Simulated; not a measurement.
# GeH₃F (singlet): one geometry, many settings

Aim: run GeH₃F (singlet) at one geometry under a spread of methods and options, and see what each costs and gives.

Computed with an electronic-structure code, Gaussian basis. Level: the settings change from run to run.

23 further runs of the same task are left out: 5 for a known fault of the program, 8 that didn't finish, 10 set aside as unsound or not needed.

### 1 The geometry

The geometry is a PBE0/def2-TZVP stationary point (not a proven minimum). No spin-orbit coupling is included. The filled d shell of Ge may be among the frozen orbitals whatever the setting's name suggests; the logs give the count.

5 atoms, charge 0, spin multiplicity 1.

Atoms are counted from 1 here; the program's logs count them from 0.

Bond lengths: Ge1–F2 1.742 Å, Ge1–H3 1.533 Å, Ge1–H4 1.533 Å, Ge1–H5 1.533 Å. Angles: F2–Ge1–H3 106.2°, F2–Ge1–H4 106.2°, F2–Ge1–H5 106.2°, H3–Ge1–H4 112.5°, H3–Ge1–H5 112.5°, H4–Ge1–H5 112.5°.

### 2 MP2 on RHF/STO-3G

Input file in.yaml:

```yaml
crystal:
  periodic: [false, false, false]
  atoms:
    - {symbol: Ge, position_ang: [-0.335893, -0.002403, 0.001544]}
    - {symbol: F, position_ang: [1.406007, 0.010057, -0.006463]}
    - {symbol: H, position_ang: [-0.775318, 1.466462, 0.004484]}
    - {symbol: H, position_ang: [-0.753666, -0.742234, 1.277782]}
    - {symbol: H, position_ang: [-0.765397, -0.740640, -1.271719]}
basis:
  gaussian: {orbitals: STO-3G}
magnetization: {spin_polarized: false}
correlation: {method: mp2, electrons: outside_noble_gas}
accuracy: high
```

Launch:

```sh
dft run in.yaml --threads 1 --pin off --events-out ev --progress --plain --max-ram 2393MiB
```

Standard output:

```text
Functional definition: HF
  name "HF"
  cite "Fock, Z. Phys. 61, 126 (1930) doi:10.1007/BF01340294"
  parent pbe
  exchange = exact_x
  correlation = 0
389 factors; integrals over basis functions are off by at most 6.3e-9 eV
mean field evaluation 1: about -58544.7830 eV, gradient 1.6e1 eV
mean field evaluation 2: about -58544.8137 eV, gradient 1.6e1 eV
mean field evaluation 4: about -58546.2919 eV, gradient 1.2e0 eV
mean field evaluation 8: about -58546.3028 eV, gradient 1.5e-6 eV
mean field -58546.30276212 eV, -2151.5369423986 hartree, gradient 3.9e-8 eV, S^2 0.000000; 0 other end points of the search recorded, 0 dependent functions left out
15 core orbitals not correlated, not the lowest: weight in the atoms' cores, before any rotation towards them, 0.889 or more for the frozen orbitals, at most 0.082 for the correlated occupied ones
reference -58546.30276212 eV, -2151.5369423986 hartree; 7, 7 occupied and 4, 4 virtual orbitals, 389 factors
second order -1.45896066 eV of doubles, -0.00000000 eV of singles
Total energy: -58547.76172278 eV, -2151.5905582141 hartree
```

It took 0.15 s on 1 thread of Arm Neoverse V2, shared host.

### 3 CCSD(T) on RHF/6-31G

in.yaml: that of step 2 with these lines changed.

```diff
@@ -9,5 +9,5 @@
 basis:
-  gaussian: {orbitals: STO-3G}
+  gaussian: {orbitals: 6-31G}
 magnetization: {spin_polarized: false}
-correlation: {method: mp2, electrons: outside_noble_gas}
-accuracy: high
+hamiltonian: {pseudopotentials: {relativity: none}}
+correlation: {method: ccsd_t, electrons: valence}
```

Same command.

Standard output, cut to the lines that bear on the results:

```text
Functional definition: HF
  name "HF"
  cite "Fock, Z. Phys. 61, 126 (1930) doi:10.1007/BF01340294"
  parent pbe
[...]
426 factors; integrals over basis functions are off by at most 4.1e-4 eV
[...]
mean field -59217.30110866 eV, -2176.1956768148 hartree, gradient 1.0e-6 eV, S^2 0.000000; 0 other end points of the search recorded, 0 dependent functions left out
10 core orbitals not correlated: weight in the atoms' cores, before any rotation towards them, 1.000 or more for the frozen orbitals, at most 0.000 for the correlated occupied ones
reference -59217.30110866 eV, -2176.1956768148 hartree; 12, 12 occupied and 22, 22 virtual orbitals, 426 factors
second order -9.26537332 eV of doubles, -0.00000000 eV of singles
cycle   1  -8.97659717 eV  change    2.9e-1 eV  update   7.7e-2
[...]
cycle   9  -9.33148690 eV  change   -4.9e-6 eV  update   4.6e-6
perturbative correction -0.11340158 eV, -0.0041674312 hartree
Total energy: -59226.74599713 eV, -2176.5427700644 hartree
```

Run time: 0.57 s. Hardware: 1 thread of Arm Neoverse V2, shared host.

From the report: correlation -9.4449 eV; T1 0.010; largest double amplitude 0.04.

### 4 CCSD on RHF/cc-pVDZ

in.yaml: that of step 3 with these lines changed.

```diff
@@ -9,5 +9,6 @@
 basis:
-  gaussian: {orbitals: 6-31G}
+  gaussian: {orbitals: cc-pVDZ}
 magnetization: {spin_polarized: false}
-hamiltonian: {pseudopotentials: {relativity: none}}
-correlation: {method: ccsd_t, electrons: valence}
+correlation: {method: ccsd, electrons: outside_noble_gas}
+accuracy: high
+scf: {omitted_lower_state_checks: [cluster_reference]}
```

Launched as before.

Standard output, cut to the lines that bear on the results:

```text
Functional definition: HF
  name "HF"
  cite "Fock, Z. Phys. 61, 126 (1930) doi:10.1007/BF01340294"
  parent pbe
[...]
1216 factors; integrals over basis functions are off by at most 4.4e-9 eV
[...]
mean field -59226.75735828 eV, -2176.5431875788 hartree, gradient 3.3e-8 eV, S^2 0.000000; 0 other end points of the search recorded, 0 dependent functions left out
15 core orbitals not correlated: weight in the atoms' cores, before any rotation towards them, 0.953 or more for the frozen orbitals, at most 0.046 for the correlated occupied ones
reference -59226.75735828 eV, -2176.5431875788 hartree; 7, 7 occupied and 34, 34 virtual orbitals, 1216 factors
second order -7.94344378 eV of doubles, -0.00000000 eV of singles
cycle   1  -8.27629255 eV  change   -3.3e-1 eV  update   7.4e-2
[...]
cycle  19  -8.57975309 eV  change   3.8e-10 eV  update  7.1e-10
Total energy: -59235.33711137 eV, -2176.8584876892 hartree
Checks for a lower state left out: cluster_reference
```

Wall time 1.7 s (1 thread of Arm Neoverse V2, shared host).

From the report: correlation -8.5798 eV; T1 0.012; largest double amplitude 0.03.

### 5 MP2 on UHF/cc-pVDZ

in.yaml: that of step 4 with these lines changed.

```diff
@@ -10,5 +10,4 @@
   gaussian: {orbitals: cc-pVDZ}
-magnetization: {spin_polarized: false}
-correlation: {method: ccsd, electrons: outside_noble_gas}
-accuracy: high
-scf: {omitted_lower_state_checks: [cluster_reference]}
+magnetization: {spin_polarized: true, initial_magnetization: 0}
+correlation: {method: mp2, electrons: valence}
+output: {forces: true}
```

Launched as before.

Standard output, cut to the lines that bear on the results:

```text
Functional definition: HF
  name "HF"
  cite "Fock, Z. Phys. 61, 126 (1930) doi:10.1007/BF01340294"
  parent pbe
[...]
584 factors; integrals over basis functions are off by at most 9.2e-4 eV
[...]
mean field -59226.75699363 eV, -2176.5431741783 hartree, gradient 1.9e-6 eV, S^2 0.000000; 0 other end points of the search recorded, 0 dependent functions left out
10 core orbitals not correlated: weight in the atoms' cores, before any rotation towards them, 1.000 or more for the frozen orbitals, at most 0.000 for the correlated occupied ones
reference -59226.75699363 eV, -2176.5431741783 hartree; 12, 12 occupied and 34, 34 virtual orbitals, 584 factors
second order -8.45745839 eV of doubles, -0.00000000 eV of singles
[...]
Total energy: -59235.21445203 eV, -2176.8539800416 hartree
Atom 0 at    -0.335893    -0.002403     0.001544 Å, force    -0.508192    -0.003631     0.002336 eV/Å
Atom 1 at     1.406007     0.010057    -0.006463 Å, force     0.636022     0.004549    -0.002924 eV/Å
Atom 2 at    -0.775318     1.466462     0.004484 Å, force    -0.041880    -0.102295     0.000129 eV/Å
Atom 3 at    -0.753666    -0.742234     1.277782 Å, force    -0.043381     0.050744    -0.088097 eV/Å
Atom 4 at    -0.765397    -0.740640    -1.271719 Å, force    -0.042568     0.050633     0.088556 eV/Å
Dipole moment:    -0.441849    -0.003161     0.002031 e Å
```

Run time: 1.4 s. Hardware: 1 thread of Arm Neoverse V2, shared host.

From the report: ⟨S²⟩ of the determinant 0.000 (pure singlet: 0.00).

### 6 CCSDT on RHF/STO-3G

in.yaml: that of step 5 with these lines changed.

```diff
@@ -9,5 +9,4 @@
 basis:
-  gaussian: {orbitals: cc-pVDZ}
-magnetization: {spin_polarized: true, initial_magnetization: 0}
-correlation: {method: mp2, electrons: valence}
-output: {forces: true}
+  gaussian: {orbitals: STO-3G}
+magnetization: {spin_polarized: false}
+correlation: {method: ccsdt, electrons: outside_noble_gas}
```

The command is unchanged.

Standard output, cut to the lines that bear on the results:

```text
Functional definition: HF
  name "HF"
  cite "Fock, Z. Phys. 61, 126 (1930) doi:10.1007/BF01340294"
  parent pbe
[...]
369 factors; integrals over basis functions are off by at most 5.3e-8 eV
[...]
mean field -58546.30276208 eV, -2151.5369423971 hartree, gradient 1.1e-6 eV, S^2 0.000000; 0 other end points of the search recorded, 0 dependent functions left out
15 core orbitals not correlated, not the lowest: weight in the atoms' cores, before any rotation towards them, 0.889 or more for the frozen orbitals, at most 0.082 for the correlated occupied ones
reference -58546.30276208 eV, -2151.5369423971 hartree; 7, 7 occupied and 4, 4 virtual orbitals, 369 factors
second order -1.45896066 eV of doubles, -0.00000000 eV of singles
cycle   1  -1.83594806 eV  change   -3.8e-1 eV  update   6.6e-2
[...]
cycle  12  -2.14080256 eV  change    2.5e-7 eV  update   1.2e-6
Total energy: -58548.44356464 eV, -2151.6156154401 hartree
```

Wall time 0.27 s (1 thread of Arm Neoverse V2, shared host).

From the report: correlation -2.1408 eV; T1 0.009; largest double amplitude 0.09.

### 7 CCSD(T)/cc-pVDZ

in.yaml: that of step 6 with these lines changed.

```diff
@@ -9,4 +9,5 @@
 basis:
-  gaussian: {orbitals: STO-3G}
-magnetization: {spin_polarized: false}
-correlation: {method: ccsdt, electrons: outside_noble_gas}
+  gaussian: {orbitals: cc-pVDZ}
+magnetization: {spin_polarized: true, initial_magnetization: 0}
+hamiltonian: {xc: {name: r2SCAN}}
+correlation: {method: ccsd_t, electrons: outside_noble_gas, diis_vectors: 1}
```

Launched as before.

Standard output, cut to the lines that bear on the results:

```text
Functional definition: r2SCAN
  name "r2SCAN"
  cite "Furness, Kaplan, Ning, Perdew & Sun, J. Phys. Chem. Lett. 11, 8208 (2020) doi:10.1021/acs.jpclett.0c02405"
  cite "Furness, Kaplan, Ning, Perdew & Sun, J. Phys. Chem. Lett. 11, 9248 (2020) doi:10.1021/acs.jpclett.0c03077"
  parent r2scan
[...]
584 factors; integrals over basis functions are off by at most 9.2e-4 eV
[...]
mean field -59282.14679662 eV, -2178.5787118936 hartree, gradient 2.2e-6 eV, S^2 0.000000; 0 other end points of the search recorded, 0 dependent functions left out
15 core orbitals not correlated: weight in the atoms' cores, before any rotation towards them, 0.945 or more for the frozen orbitals, at most 0.053 for the correlated occupied ones
reference -59226.10586970 eV, -2176.5192458152 hartree; 7, 7 occupied and 34, 34 virtual orbitals, 584 factors
second order -8.31149957 eV of doubles, -0.35717712 eV of singles
cycle   1  -8.63793603 eV  change    1.7e-2 eV  update   8.6e-2
[...]
cycle  11  -8.98071854 eV  change   -9.7e-7 eV  update   7.3e-6
perturbative correction -0.17113218 eV, -0.0062889916 hartree
Total energy: -59235.25772043 eV, -2176.8555701259 hartree
```

It took 4.6 s on 1 thread of Arm Neoverse V2, shared host.

From the report: ⟨S²⟩ of the determinant 0.000 (pure singlet: 0.00); correlation -9.1519 eV; T1 0.017; largest double amplitude 0.03. The orbitals are Kohn-Sham ones, so correlation energy and T1 don't compare with those on Hartree-Fock orbitals.

### 8 CCSD(T)/cc-pVDZ

in.yaml: that of step 7 with these lines changed.

```diff
@@ -10,4 +10,5 @@
   gaussian: {orbitals: cc-pVDZ}
-magnetization: {spin_polarized: true, initial_magnetization: 0}
-hamiltonian: {xc: {name: r2SCAN}}
-correlation: {method: ccsd_t, electrons: outside_noble_gas, diis_vectors: 1}
+magnetization: {spin_polarized: false}
+hamiltonian: {xc: {name: B3LYP}, pseudopotentials: {relativity: scalar}}
+correlation: {method: ccsd_t, electrons: valence}
+output: {forces: true}
```

Launched as before.

Standard output, cut to the lines that bear on the results:

```text
Functional definition: B3LYP
  name "B3LYP"
  cite "Stephens, Devlin, Chabalowski & Frisch, J. Phys. Chem. 98, 11623 (1994) doi:10.1021/j100096a001"
  cite "Becke, Phys. Rev. A 38, 3098 (1988) doi:10.1103/PhysRevA.38.3098"
  cite "Lee, Yang & Parr, Phys. Rev. B 37, 785 (1988) doi:10.1103/PhysRevB.37.785"
  cite "Vosko, Wilk & Nusair, Can. J. Phys. 58, 1200 (1980) doi:10.1139/p80-159"
[...]
584 factors; integrals over basis functions are off by at most 9.2e-4 eV
[...]
mean field -59752.80535541 eV, -2195.8750949051 hartree, gradient 3.1e-6 eV, S^2 0.000000; 0 other end points of the search recorded, 0 dependent functions left out
10 core orbitals not correlated: weight in the atoms' cores, before any rotation towards them, 1.000 or more for the frozen orbitals, at most 0.000 for the correlated occupied ones
reference -59694.05057734 eV, -2193.7158966366 hartree; 12, 12 occupied and 34, 34 virtual orbitals, 584 factors
second order -8.95124560 eV of doubles, -0.45654424 eV of singles
cycle   1  -9.26171822 eV  change    1.4e-1 eV  update   8.7e-2
[...]
cycle   9  -9.62573117 eV  change   -2.8e-6 eV  update   4.7e-6
perturbative correction -0.20798976 eV, -0.0076434826 hartree
[...]
Total energy: -59703.88429827 eV, -2194.0772792151 hartree
Relativity: scalar
Atom 0 at    -0.335893    -0.002403     0.001544 Å, force    -0.508728    -0.003634     0.002339 eV/Å
Atom 1 at     1.406007     0.010057    -0.006463 Å, force     0.588415     0.004208    -0.002705 eV/Å
Atom 2 at    -0.775318     1.466462     0.004484 Å, force    -0.025785    -0.108925     0.000051 eV/Å
Atom 3 at    -0.753666    -0.742234     1.277782 Å, force    -0.027385     0.054234    -0.094009 eV/Å
Atom 4 at    -0.765397    -0.740640    -1.271719 Å, force    -0.026518     0.054116     0.094325 eV/Å
Dipole moment:    -0.444075    -0.003177     0.002041 e Å
```

It took 6 s on 1 thread of Arm Neoverse V2, shared host.

From the report: correlation -9.8337 eV; T1 0.013; largest double amplitude 0.03. The orbitals are Kohn-Sham ones, so correlation energy and T1 don't compare with those on Hartree-Fock orbitals.

### 9 BCCD on RHF/cc-pVDZ

in.yaml: that of step 8 with these lines changed.

```diff
@@ -11,4 +11,2 @@
 magnetization: {spin_polarized: false}
-hamiltonian: {xc: {name: B3LYP}, pseudopotentials: {relativity: scalar}}
-correlation: {method: ccsd_t, electrons: valence}
-output: {forces: true}
+correlation: {method: bccd, electrons: outside_noble_gas}
```

The command is unchanged.

Standard output, cut to the lines that bear on the results:

```text
Functional definition: HF
  name "HF"
  cite "Fock, Z. Phys. 61, 126 (1930) doi:10.1007/BF01340294"
  parent pbe
[...]
584 factors; integrals over basis functions are off by at most 9.2e-4 eV
[...]
mean field -59226.75699363 eV, -2176.5431741783 hartree, gradient 1.6e-6 eV, S^2 0.000000; 0 other end points of the search recorded, 0 dependent functions left out
15 core orbitals not correlated: weight in the atoms' cores, before any rotation towards them, 0.953 or more for the frozen orbitals, at most 0.046 for the correlated occupied ones
reference -59226.75699363 eV, -2176.5431741783 hartree; 7, 7 occupied and 34, 34 virtual orbitals, 584 factors
second order -7.94340147 eV of doubles, -0.00000000 eV of singles
cycle   1  -8.27214439 eV  change   -3.3e-1 eV  update   7.4e-2
[...]
cycle   9  -8.56310303 eV  change   -3.9e-6 eV  update   5.1e-6
Total energy: -59235.32009666 eV, -2176.8578624103 hartree
```

Run time: 0.81 s. Hardware: 1 thread of Arm Neoverse V2, shared host.

From the report: correlation -8.5631 eV; largest double amplitude 0.03.

### 10 CCSD(T) on RHF/cc-pVDZ

in.yaml: that of step 9 with these lines changed.

```diff
@@ -11,2 +11,3 @@
 magnetization: {spin_polarized: false}
-correlation: {method: bccd, electrons: outside_noble_gas}
+correlation: {method: ccsd_t, electrons: all}
+scf: {omitted_lower_state_checks: [cluster_reference]}
```

Same command.

Standard output, cut to the lines that bear on the results:

```text
Functional definition: HF
  name "HF"
  cite "Fock, Z. Phys. 61, 126 (1930) doi:10.1007/BF01340294"
  parent pbe
[...]
584 factors; integrals over basis functions are off by at most 9.2e-4 eV
[...]
mean field -59226.75699363 eV, -2176.5431741783 hartree, gradient 1.6e-6 eV, S^2 0.000000; 0 other end points of the search recorded, 0 dependent functions left out
reference -59226.75699363 eV, -2176.5431741783 hartree; 22, 22 occupied and 34, 34 virtual orbitals, 584 factors
second order -8.80809477 eV of doubles, -0.00000000 eV of singles
cycle   1  -9.07633118 eV  change   -2.7e-1 eV  update   7.7e-2
[...]
cycle   8  -9.41090282 eV  change    3.0e-5 eV  update   2.0e-5
perturbative correction -0.18055768 eV, -0.0066353725 hartree
Total energy: -59236.34845414 eV, -2176.8956538504 hartree
Checks for a lower state left out: cluster_reference
```

Run time: 2 s. Hardware: 1 thread of Arm Neoverse V2, shared host.

From the report: correlation -9.5915 eV; T1 0.007; largest double amplitude 0.03.

### 11 The runs in one table

Where basis and cores are those of an earlier RCCSDT(Q)/cc-pVDZ run (-59235.5030 eV), and the state is the same kind, the miss against it is given.

```
                                              level         correlated  functions  energy (eV)  from RCCSDT(Q) (meV)    time
                                  MP2 on RHF/STO-3G  outside noble gas         26  -58547.7617                        0.15 s
                               CCSD(T) on RHF/6-31G            valence         44  -59226.7460                        0.57 s
                                CCSD on RHF/cc-pVDZ  outside noble gas         56  -59235.3371                 165.9   1.7 s
                                 MP2 on UHF/cc-pVDZ            valence         56  -59235.2145                         1.4 s
                                CCSDT on RHF/STO-3G  outside noble gas         26  -58548.4436                        0.27 s
               CCSD(T)/cc-pVDZ (on r2SCAN orbitals)  outside noble gas         56  -59235.2577                 245.3   4.6 s
CCSD(T)/cc-pVDZ (on B3LYP orbitals, relativity set)            valence         56  -59703.8843                           6 s
                                BCCD on RHF/cc-pVDZ  outside noble gas         56  -59235.3201                 182.9  0.81 s
                             CCSD(T) on RHF/cc-pVDZ                all         56  -59236.3485                           2 s
```

### 12 Results

| quantity | value |
| --- | --- |
| runs | 9 |
| quickest | MP2 on RHF/STO-3G, 0.15 s |
| slowest | CCSD(T)/cc-pVDZ (on B3LYP orbitals, relativity set), 6 s |

What this shows: Total energies in different bases, with other cores or another treatment of relativity can't be set against each other. CCSD(T)/cc-pVDZ (on B3LYP orbitals, relativity set) took 40 times as long as MP2 on RHF/STO-3G; the jobs differ in more than the method. Among the correlated runs with a miss given, it spans +166 to +245 meV. Cores frozen from Kohn-Sham orbitals shift the total energy.
